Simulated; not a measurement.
**C6H13FHfN2: single points with varied inputs**

How do the results and run time of C6H13FHfN2 respond when the settings are drawn wide?

Computed with an electronic-structure code, Gaussian basis. Level: the settings change from run to run.

1 further run of the same task is left out (it didn't finish).

## 1. The molecule

An earlier PBE0-D4 in a triple-zeta def2 set relaxation fixed the geometry. Hf takes a core potential in def2 sets; no spin-orbit term is included.

23 atoms, charge 0, spin multiplicity 1.

Atoms are counted from 1 here; the program's logs count them from 0.

Bond lengths: C1–C2 1.216 Å, C1–H11 1.067 Å, C2–Hf3 2.210 Å, Hf3–F4 1.922 Å, Hf3–N5 2.020 Å, Hf3–N8 2.015 Å, N5–C6 1.446 Å, N5–C7 1.439 Å, C6–H12 1.098 Å, C6–H13 1.099 Å, C6–H14 1.098 Å, C7–H15 1.099 Å, C7–H16 1.100 Å, C7–H17 1.092 Å, N8–C9 1.446 Å, N8–C10 1.440 Å, C9–H18 1.098 Å, C9–H19 1.099 Å and more. Angles: C2–C1–H11 179.9°, C1–C2–Hf3 178.3°, C2–Hf3–F4 112.0°, C2–Hf3–N5 105.0°, C2–Hf3–N8 107.9°, F4–Hf3–N5 110.4°, F4–Hf3–N8 112.9°, N5–Hf3–N8 108.2°, Hf3–N5–C6 115.1°, Hf3–N5–C7 132.2°, C6–N5–C7 112.7°, N5–C6–H12 111.2°, N5–C6–H13 111.8°, N5–C6–H14 111.6°, H12–C6–H13 107.1°, H12–C6–H14 106.8°, H13–C6–H14 108.0°, N5–C7–H15 111.5° and more.

## 2. PBE0-DH/def2-mTZVP

Set apart from the defaults: charge +1, multiplicity 2.

File in.yaml:

```yaml
crystal:
  periodic: [false, false, false]
  atoms:
    - {symbol: C, position_ang: [1.275372, -3.529693, -0.340953]}
    - {symbol: C, position_ang: [1.045751, -2.346105, -0.495943]}
    - {symbol: Hf, position_ang: [0.682909, -0.189343, -0.813001]}
    - {symbol: F, position_ang: [1.518923, 0.454094, -2.420092]}
    - {symbol: N, position_ang: [-1.325084, -0.010349, -0.941690]}
    - {symbol: C, position_ang: [-1.905324, -0.485513, -2.178468]}
    - {symbol: C, position_ang: [-2.308946, 0.517901, -0.034082]}
    - {symbol: N, position_ang: [1.296693, 0.791353, 0.836440]}
    - {symbol: C, position_ang: [0.799998, 0.262980, 2.087045]}
    - {symbol: C, position_ang: [2.166979, 1.927008, 1.000785]}
    - {symbol: H, position_ang: [1.476761, -4.568659, -0.205966]}
    - {symbol: H, position_ang: [-1.133511, -0.872801, -2.856399]}
    - {symbol: H, position_ang: [-2.434408, 0.314214, -2.715350]}
    - {symbol: H, position_ang: [-2.615448, -1.305094, -2.003373]}
    - {symbol: H, position_ang: [-3.051217, -0.244262, 0.243181]}
    - {symbol: H, position_ang: [-2.857187, 1.360900, -0.479018]}
    - {symbol: H, position_ang: [-1.837270, 0.877069, 0.883000]}
    - {symbol: H, position_ang: [0.161319, -0.614284, 1.917932]}
    - {symbol: H, position_ang: [0.203682, 1.005541, 2.636166]}
    - {symbol: H, position_ang: [1.618096, -0.066446, 2.741382]}
    - {symbol: H, position_ang: [3.048284, 1.674440, 1.606646]}
    - {symbol: H, position_ang: [2.520918, 2.286908, 0.031517]}
    - {symbol: H, position_ang: [1.652691, 2.760132, 1.500240]}
basis:
  gaussian: {orbitals: def2-mTZVP}
total_charge: 1
magnetization: {spin_polarized: true, initial_magnetization: 1}
hamiltonian: {xc: {name: PBE0-DH}}
```

On the command line:

```
dft run in.yaml --threads 4 --pin off --events-out ev --progress --plain --max-ram 46080MiB --backend cpu
```

The log of the run:

```text
Functional definition: PBE0-DH
  name "PBE0-DH"
  cite "Brémond & Adamo, J. Chem. Phys. 135, 024106 (2011) doi:10.1063/1.3604569"
  cite "Perdew, Burke & Ernzerhof, Phys. Rev. Lett. 77, 3865 (1996) doi:10.1103/PhysRevLett.77.3865"
  parameter a = 1/2
  parameter c = 1/8
  exchange = (1 - a)*pbe_x + a*exact_x
  correlation = (1 - c)*pbe_c + c*(mp2_os + mp2_ss)
2386 factors; integrals over basis functions are off by at most 1.2e-3 eV
mean field evaluation 1: about -13392.5805 eV, gradient 6.7e1 eV
mean field evaluation 2: about -13392.8246 eV, gradient 6.7e1 eV
mean field evaluation 4: about -13410.3023 eV, gradient 1.7e1 eV
mean field evaluation 8: about -13411.6616 eV, gradient 1.2e0 eV
mean field evaluation 16: about -13411.7539 eV, gradient 1.8e-1 eV
mean field evaluation 32: about -13411.7544 eV, gradient 3.5e-4 eV
mean field -13411.75440329 eV, -492.8728835074 hartree, gradient 6.5e-6 eV, S^2 0.760594; 2 other end points of the search recorded, 0 dependent functions left out
9 core orbitals not correlated: weight in the atoms' cores, before any rotation towards them, 1.000 or more for the frozen orbitals, at most 0.000 for the correlated occupied ones
reference -13411.75443324 eV, -492.8728846078 hartree; 33, 32 occupied and 204, 205 virtual orbitals, 2386 factors
second order -53.55995559 eV of doubles, -0.00000000 eV of singles
Total energy: -13418.44942769 eV, -493.1189211158 hartree
```

It took 24 s on 4 threads of AMD EPYC 7R13, shared host.

⟨S²⟩ 0.761.

## 3. rPW86-PBE/x2c-TZVPPall

Options: multiplicity 3, finite nuclei, high accuracy, the search for lower states set to light.

in.yaml: that of step 2 with these lines changed.

```diff
@@ -27,5 +27,6 @@
 basis:
-  gaussian: {orbitals: def2-mTZVP}
-total_charge: 1
-magnetization: {spin_polarized: true, initial_magnetization: 1}
-hamiltonian: {xc: {name: PBE0-DH}}
+  gaussian: {orbitals: x2c-TZVPPall, nuclear_model: gaussian}
+magnetization: {spin_polarized: true, initial_magnetization: 2}
+hamiltonian: {xc: {name: rPW86-PBE}}
+accuracy: high
+scf: {lower_state_search: light}
```

On the command line:

```
dft run in.yaml --threads 4 --pin off --events-out ev --progress --plain --max-ram 46080MiB --backend cuda --devices 0, --max-vram 37GiB
```

The log of the run, cut to the lines that bear on the results:

```text
Functional definition: rPW86-PBE
  name "rPW86-PBE"
  cite "Murray, Lee & Langreth, J. Chem. Theory Comput. 5, 2754 (2009) doi:10.1021/ct900365q"
  cite "Perdew, Burke & Ernzerhof, Phys. Rev. Lett. 77, 3865 (1996) doi:10.1103/PhysRevLett.77.3865"
  parent pbe
[...]
9912 factors; integrals over basis functions are off by at most 7.5e-7 eV
[...]
mean field -422561.00287685 eV, -15528.8304335891 hartree, gradient 5.3e-8 eV, S^2 2.005117; 10 other end points of the search recorded, 0 dependent functions left out
reference -422561.00290247 eV, -15528.8304345309 hartree; 73, 71 occupied and 485, 487 virtual orbitals, 9912 factors
Total energy: -422561.00290247 eV, -15528.8304345309 hartree
Relativity: scalar
```

It took 75 s on 1 × H100 (card shared with other runs) with 4 threads of AMD EPYC 7R13, shared host; peak host memory 3.3 GiB.

⟨S²⟩ 2.005.

## 4. SVWN5/def2-TZVP

Options: atoms shaken by 0.08 Å.

File in.yaml:

```yaml
crystal:
  periodic: [false, false, false]
  atoms:
    - {symbol: C, position_ang: [1.180855, -3.617903, -0.368543]}
    - {symbol: C, position_ang: [1.008083, -2.219879, -0.535613]}
    - {symbol: Hf, position_ang: [0.726093, -0.406782, -0.760837]}
    - {symbol: F, position_ang: [1.602914, 0.558476, -2.340657]}
    - {symbol: N, position_ang: [-1.261027, 0.158586, -0.983141]}
    - {symbol: C, position_ang: [-1.848320, -0.569347, -2.186923]}
    - {symbol: C, position_ang: [-2.233034, 0.524174, -0.065776]}
    - {symbol: N, position_ang: [1.331212, 0.882356, 0.863815]}
    - {symbol: C, position_ang: [0.879017, 0.314991, 2.157150]}
    - {symbol: C, position_ang: [2.168010, 2.005539, 0.961359]}
    - {symbol: H, position_ang: [1.449106, -4.713735, -0.219815]}
    - {symbol: H, position_ang: [-1.075556, -0.931948, -2.877460]}
    - {symbol: H, position_ang: [-2.467514, 0.175952, -2.738074]}
    - {symbol: H, position_ang: [-2.582168, -1.354585, -1.869304]}
    - {symbol: H, position_ang: [-3.012575, -0.223130, 0.289517]}
    - {symbol: H, position_ang: [-2.911073, 1.366910, -0.354405]}
    - {symbol: H, position_ang: [-1.942796, 0.967471, 0.888180]}
    - {symbol: H, position_ang: [0.057437, -0.715279, 1.904531]}
    - {symbol: H, position_ang: [0.356000, 1.128689, 2.713741]}
    - {symbol: H, position_ang: [1.610233, -0.047748, 2.695835]}
    - {symbol: H, position_ang: [2.881215, 1.737464, 1.550194]}
    - {symbol: H, position_ang: [2.564302, 2.250520, 0.103993]}
    - {symbol: H, position_ang: [1.717517, 2.850585, 1.452917]}
basis:
  gaussian: {orbitals: def2-TZVP}
hamiltonian: {xc: {name: SVWN5}}
output: {forces: true}
```

The command is unchanged.

The log of the run, cut to the lines that bear on the results:

```text
Functional definition: SVWN5
  name "SVWN5"
  cite "Dirac, Proc. Camb. Phil. Soc. 26, 376 (1930) doi:10.1017/S0305004100016108"
  cite "Slater, Phys. Rev. 81, 385 (1951) doi:10.1103/PhysRev.81.385"
  cite "Vosko, Wilk & Nusair, Can. J. Phys. 58, 1200 (1980) doi:10.1139/p80-159"
[...]
2463 factors; their error is unknown
[...]
mean field -13334.99069868 eV, -490.0518693950 hartree, gradient 2.1e-5 eV, S^2 0.000000; 0 other end points of the search recorded, 0 dependent functions left out
[...]
reference -13334.99076176 eV, -490.0518717134 hartree; 42, 42 occupied and 355, 355 virtual orbitals, 2463 factors
Total energy: -13334.99076176 eV, -490.0518717134 hartree
Atom 0 at     1.180855    -3.617903    -0.368543 Å, force    -0.647523     8.107241    -0.953671 eV/Å
Atom 1 at     1.008083    -2.219879    -0.535613 Å, force     2.294809   -18.564216     2.440650 eV/Å
[...]
Atom 13 at    -2.582168    -1.354585    -1.869304 Å, force     0.627336     0.009469    -0.079834 eV/Å
Atom 14 at    -3.012575    -0.223130     0.289517 Å, force     0.711447    -0.268035    -0.617339 eV/Å
Atom 15 at    -2.911073     1.366910    -0.354405 Å, force     0.077007    -0.061810    -0.821790 eV/Å
Atom 16 at    -1.942796     0.967471     0.888180 Å, force     1.208788    -0.144783     0.358622 eV/Å
Atom 17 at     0.057437    -0.715279     1.904531 Å, force     2.055391     2.830747     0.736031 eV/Å
Atom 18 at     0.356000     1.128689     2.713741 Å, force    -0.284306    -0.501101     0.046996 eV/Å
Atom 19 at     1.610233    -0.047748     2.695835 Å, force     4.241657    -2.228283     3.078589 eV/Å
Atom 20 at     2.881215     1.737464     1.550194 Å, force     5.362542    -1.506430     4.103978 eV/Å
Atom 21 at     2.564302     2.250520     0.103993 Å, force     1.994021     1.569098    -5.099818 eV/Å
Atom 22 at     1.717517     2.850585     1.452917 Å, force    -0.790700     0.992644     0.252089 eV/Å
Dipole moment:    -0.151211    -0.505692     0.564688 e Å
```

It took 6.5 s on 1 × H100 (card shared with other runs) with 4 threads of AMD EPYC 7R13, shared host.

Largest force 18.864 eV/Å, dipole 3.71 D.

## 5. wB97X/def2-SVP

This run has charge +1, multiplicity 2, a point charge of 1.00 e beside it, the search for lower states set to light.

File in.yaml:

```yaml
crystal:
  periodic: [false, false, false]
  atoms:
    - {symbol: C, position_ang: [1.275372, -3.529693, -0.340953]}
    - {symbol: C, position_ang: [1.045751, -2.346105, -0.495943]}
    - {symbol: Hf, position_ang: [0.682909, -0.189343, -0.813001]}
    - {symbol: F, position_ang: [1.518923, 0.454094, -2.420092]}
    - {symbol: N, position_ang: [-1.325084, -0.010349, -0.941690]}
    - {symbol: C, position_ang: [-1.905324, -0.485513, -2.178468]}
    - {symbol: C, position_ang: [-2.308946, 0.517901, -0.034082]}
    - {symbol: N, position_ang: [1.296693, 0.791353, 0.836440]}
    - {symbol: C, position_ang: [0.799998, 0.262980, 2.087045]}
    - {symbol: C, position_ang: [2.166979, 1.927008, 1.000785]}
    - {symbol: H, position_ang: [1.476761, -4.568659, -0.205966]}
    - {symbol: H, position_ang: [-1.133511, -0.872801, -2.856399]}
    - {symbol: H, position_ang: [-2.434408, 0.314214, -2.715350]}
    - {symbol: H, position_ang: [-2.615448, -1.305094, -2.003373]}
    - {symbol: H, position_ang: [-3.051217, -0.244262, 0.243181]}
    - {symbol: H, position_ang: [-2.857187, 1.360900, -0.479018]}
    - {symbol: H, position_ang: [-1.837270, 0.877069, 0.883000]}
    - {symbol: H, position_ang: [0.161319, -0.614284, 1.917932]}
    - {symbol: H, position_ang: [0.203682, 1.005541, 2.636166]}
    - {symbol: H, position_ang: [1.618096, -0.066446, 2.741382]}
    - {symbol: H, position_ang: [3.048284, 1.674440, 1.606646]}
    - {symbol: H, position_ang: [2.520918, 2.286908, 0.031517]}
    - {symbol: H, position_ang: [1.652691, 2.760132, 1.500240]}
basis:
  gaussian: {orbitals: def2-SVP, point_charges: [{charge: 1.00, position_ang: [7.719, -0.386, 0.764]}]}
total_charge: 1
magnetization: {spin_polarized: true, initial_magnetization: 1}
hamiltonian: {xc: {name: wB97X}}
scf: {lower_state_search: light}
```

On the command line:

```
dft run in.yaml --threads 4 --pin off --events-out ev --progress --plain --max-ram 46080MiB --backend cpu
```

The log of the run, cut to the lines that bear on the results:

```text
Functional definition: wB97X
  name "wB97X"
  cite "Chai & Head-Gordon, J. Chem. Phys. 128, 084106 (2008) doi:10.1063/1.2834918"
  cite "Becke, J. Chem. Phys. 107, 8554 (1997) doi:10.1063/1.475007"
[...]
  # The coefficients of nought are those of the uniform gas.
[...]
      + exact_x_lr(omega)
[...]
      + integral(e_c_pw_opposite_spin*poly(b97_u_opposite, 1, cos1, cos2, cos3, cos4))
2511 factors; their error is unknown
608 factors; integrals over basis functions are off by at most 6.7e-6 eV
[...]
mean field -13418.44070437 eV, -493.1186005397 hartree, gradient 8.8e-5 eV, S^2 0.755780; 0 other end points of the search recorded, 0 dependent functions left out
reference -13418.44064111 eV, -493.1185982152 hartree; 42, 41 occupied and 181, 182 virtual orbitals, 2511 factors
Total energy: -13418.44064111 eV, -493.1185982152 hartree
```

It took 43 s on 4 threads of AMD EPYC 7R13, shared host; peak memory 1.9 GiB.

⟨S²⟩ 0.756.

## 6. SPW92/def2-mTZVP

Options: charge -1, multiplicity 2, atoms shaken by 0.03 Å, finite nuclei, high accuracy.

File in.yaml:

```yaml
crystal:
  periodic: [false, false, false]
  atoms:
    - {symbol: C, position_ang: [1.293690, -3.524617, -0.268113]}
    - {symbol: C, position_ang: [1.040387, -2.375843, -0.473630]}
    - {symbol: Hf, position_ang: [0.657196, -0.209539, -0.831968]}
    - {symbol: F, position_ang: [1.499165, 0.402339, -2.422442]}
    - {symbol: N, position_ang: [-1.272056, -0.019077, -0.966087]}
    - {symbol: C, position_ang: [-1.957687, -0.457027, -2.219678]}
    - {symbol: C, position_ang: [-2.268986, 0.556662, -0.022189]}
    - {symbol: N, position_ang: [1.296297, 0.780581, 0.829969]}
    - {symbol: C, position_ang: [0.748556, 0.244529, 2.150524]}
    - {symbol: C, position_ang: [2.224238, 1.949274, 0.984309]}
    - {symbol: H, position_ang: [1.511319, -4.528755, -0.195483]}
    - {symbol: H, position_ang: [-1.143796, -0.813313, -2.804019]}
    - {symbol: H, position_ang: [-2.400783, 0.274905, -2.692962]}
    - {symbol: H, position_ang: [-2.635437, -1.318960, -1.993570]}
    - {symbol: H, position_ang: [-3.026664, -0.302625, 0.232400]}
    - {symbol: H, position_ang: [-2.898977, 1.407843, -0.454504]}
    - {symbol: H, position_ang: [-1.818204, 0.905053, 0.847793]}
    - {symbol: H, position_ang: [0.135613, -0.640339, 1.874202]}
    - {symbol: H, position_ang: [0.177406, 1.029445, 2.614428]}
    - {symbol: H, position_ang: [1.627802, -0.055321, 2.732161]}
    - {symbol: H, position_ang: [3.039666, 1.663382, 1.575890]}
    - {symbol: H, position_ang: [2.505554, 2.306566, -0.003481]}
    - {symbol: H, position_ang: [1.662042, 2.772330, 1.485304]}
basis:
  gaussian: {orbitals: def2-mTZVP, nuclear_model: gaussian}
total_charge: -1
magnetization: {spin_polarized: true, initial_magnetization: 1}
hamiltonian: {xc: {name: SPW92}}
accuracy: high
output: {forces: true}
```

Same command.

The log of the run, cut to the lines that bear on the results:

```text
Functional definition: SPW92
  name "SPW92"
  cite "Dirac, Proc. Camb. Phil. Soc. 26, 376 (1930) doi:10.1017/S0305004100016108"
  cite "Slater, Phys. Rev. 81, 385 (1951) doi:10.1103/PhysRev.81.385"
  cite "Perdew & Wang, Phys. Rev. B 45, 13244 (1992) doi:10.1103/PhysRevB.45.13244"
[...]
5249 factors; integrals over basis functions are off by at most 3.1e-7 eV
[...]
mean field -13336.41082138 eV, -490.1040579417 hartree, gradient 2.0e-8 eV, S^2 0.750682; 8 other end points of the search recorded, 0 dependent functions left out
[...]
reference -13336.41082745 eV, -490.1040581650 hartree; 43, 42 occupied and 203, 204 virtual orbitals, 5249 factors
Total energy: -13336.41082745 eV, -490.1040581650 hartree
Atom 0 at     1.293690    -3.524617    -0.268113 Å, force     0.596813    -2.172186     0.449660 eV/Å
[...]
Atom 13 at    -2.635437    -1.318960    -1.993570 Å, force    -0.027103     0.212734    -0.115908 eV/Å
Atom 14 at    -3.026664    -0.302625     0.232400 Å, force     0.715238     1.003733    -0.074915 eV/Å
Atom 15 at    -2.898977     1.407843    -0.454504 Å, force     0.653357    -0.692409     0.132052 eV/Å
Atom 16 at    -1.818204     0.905053     0.847793 Å, force     1.083680     0.697723     1.990583 eV/Å
Atom 17 at     0.135613    -0.640339     1.874202 Å, force    -0.035200     0.074765     0.445282 eV/Å
Atom 18 at     0.177406     1.029445     2.614428 Å, force    -0.622071     0.482783     0.749310 eV/Å
Atom 19 at     1.627802    -0.055321     2.732161 Å, force    -0.100784    -0.238049     0.607625 eV/Å
Atom 20 at     3.039666     1.663382     1.575890 Å, force     1.862772    -0.366566     1.100949 eV/Å
Atom 21 at     2.505554     2.306566    -0.003481 Å, force     0.303642     0.055117    -0.486181 eV/Å
Atom 22 at     1.662042     2.772330     1.485304 Å, force     0.156343     0.139849     0.108146 eV/Å
Dipole moment:    -0.180525     0.490253     0.387534 e Å
```

Wall time 74 s (4 threads of AMD EPYC 7R13, shared host); peak memory 2.2 GiB.

Largest force 6.818 eV/Å, ⟨S²⟩ 0.751.

## 7. B97M-V/ANO-RCC-VTZP

File in.yaml:

```yaml
crystal:
  periodic: [false, false, false]
  atoms:
    - {symbol: C, position_ang: [1.275372, -3.529693, -0.340953]}
    - {symbol: C, position_ang: [1.045751, -2.346105, -0.495943]}
    - {symbol: Hf, position_ang: [0.682909, -0.189343, -0.813001]}
    - {symbol: F, position_ang: [1.518923, 0.454094, -2.420092]}
    - {symbol: N, position_ang: [-1.325084, -0.010349, -0.941690]}
    - {symbol: C, position_ang: [-1.905324, -0.485513, -2.178468]}
    - {symbol: C, position_ang: [-2.308946, 0.517901, -0.034082]}
    - {symbol: N, position_ang: [1.296693, 0.791353, 0.836440]}
    - {symbol: C, position_ang: [0.799998, 0.262980, 2.087045]}
    - {symbol: C, position_ang: [2.166979, 1.927008, 1.000785]}
    - {symbol: H, position_ang: [1.476761, -4.568659, -0.205966]}
    - {symbol: H, position_ang: [-1.133511, -0.872801, -2.856399]}
    - {symbol: H, position_ang: [-2.434408, 0.314214, -2.715350]}
    - {symbol: H, position_ang: [-2.615448, -1.305094, -2.003373]}
    - {symbol: H, position_ang: [-3.051217, -0.244262, 0.243181]}
    - {symbol: H, position_ang: [-2.857187, 1.360900, -0.479018]}
    - {symbol: H, position_ang: [-1.837270, 0.877069, 0.883000]}
    - {symbol: H, position_ang: [0.161319, -0.614284, 1.917932]}
    - {symbol: H, position_ang: [0.203682, 1.005541, 2.636166]}
    - {symbol: H, position_ang: [1.618096, -0.066446, 2.741382]}
    - {symbol: H, position_ang: [3.048284, 1.674440, 1.606646]}
    - {symbol: H, position_ang: [2.520918, 2.286908, 0.031517]}
    - {symbol: H, position_ang: [1.652691, 2.760132, 1.500240]}
basis:
  gaussian: {orbitals: ANO-RCC-VTZP}
hamiltonian: {xc: {name: B97M-V}}
output: {forces: true}
```

On the command line:

```
dft run in.yaml --threads 4 --pin off --events-out ev --progress --plain --max-ram 46080MiB --backend cuda --devices 0, --max-vram 37GiB
```

The log of the run, cut to the lines that bear on the results:

```text
Functional definition: B97M-V
  name "B97M-V"
  cite "Mardirossian & Head-Gordon, J. Chem. Phys. 142, 074111 (2015) doi:10.1063/1.4907719"
  cite "Becke, J. Chem. Phys. 107, 8554 (1997) doi:10.1063/1.475007"
  cite "Vydrov & Van Voorhis, J. Chem. Phys. 133, 244103 (2010) doi:10.1063/1.3521275"
  # Of w^i u^j: cxij and so on, Table III.
[...]
  gx(w, u) = cx00 + cx01*u + cx02*u^2 + (cx10 + cx11*u)*w
  gss(w, u) = css00 + css02*u^2 + css10*w + (css32*w^3 + css42*w^4)*u^2
  gos(w, u) = cos00 + cos01*u + cos03*u^3 + cos10*w + cos32*w^3*u^2
[...]
      + integral(e_c_pw_mod_opposite_spin*gos(b97_w_opposite, b97_u_opposite)) + vv10(b, c)
3655 factors; their error is unknown
[...]
mean field -422424.28526433 eV, -15523.8061539997 hartree, gradient 8.2e-5 eV, S^2 0.000000; 0 other end points of the search recorded, 0 dependent functions left out
[...]
Atom 13 at    -2.615448    -1.305094    -2.003373 Å, force     0.103969     0.134052    -0.030364 eV/Å
Atom 14 at    -3.051217    -0.244262     0.243181 Å, force     0.107878     0.124356    -0.047977 eV/Å
Atom 15 at    -2.857187     1.360900    -0.479018 Å, force     0.073912    -0.135334     0.069654 eV/Å
Atom 16 at    -1.837270     0.877069     0.883000 Å, force    -0.069054    -0.072497    -0.167011 eV/Å
Atom 17 at     0.161319    -0.614284     1.917932 Å, force     0.112757     0.166138     0.002122 eV/Å
Atom 18 at     0.203682     1.005541     2.636166 Å, force     0.095531    -0.110804    -0.080598 eV/Å
Atom 19 at     1.618096    -0.066446     2.741382 Å, force    -0.127186     0.060388    -0.097782 eV/Å
Atom 20 at     3.048284     1.674440     1.606646 Å, force    -0.146099     0.044338    -0.089066 eV/Å
Atom 21 at     2.520918     2.286908     0.031517 Å, force    -0.077180    -0.080430     0.181311 eV/Å
Atom 22 at     1.652691     2.760132     1.500240 Å, force     0.087604    -0.133596    -0.070327 eV/Å
Dipole moment:    -0.266100     0.194883     0.403337 e Å
```

It took 39 s on 1 × H100 (card shared with other runs) with 4 threads of AMD EPYC 7R13, shared host; peak host memory 1.9 GiB.

Largest force 0.522 eV/Å, dipole 2.50 D.

[end of part 1 of 2]
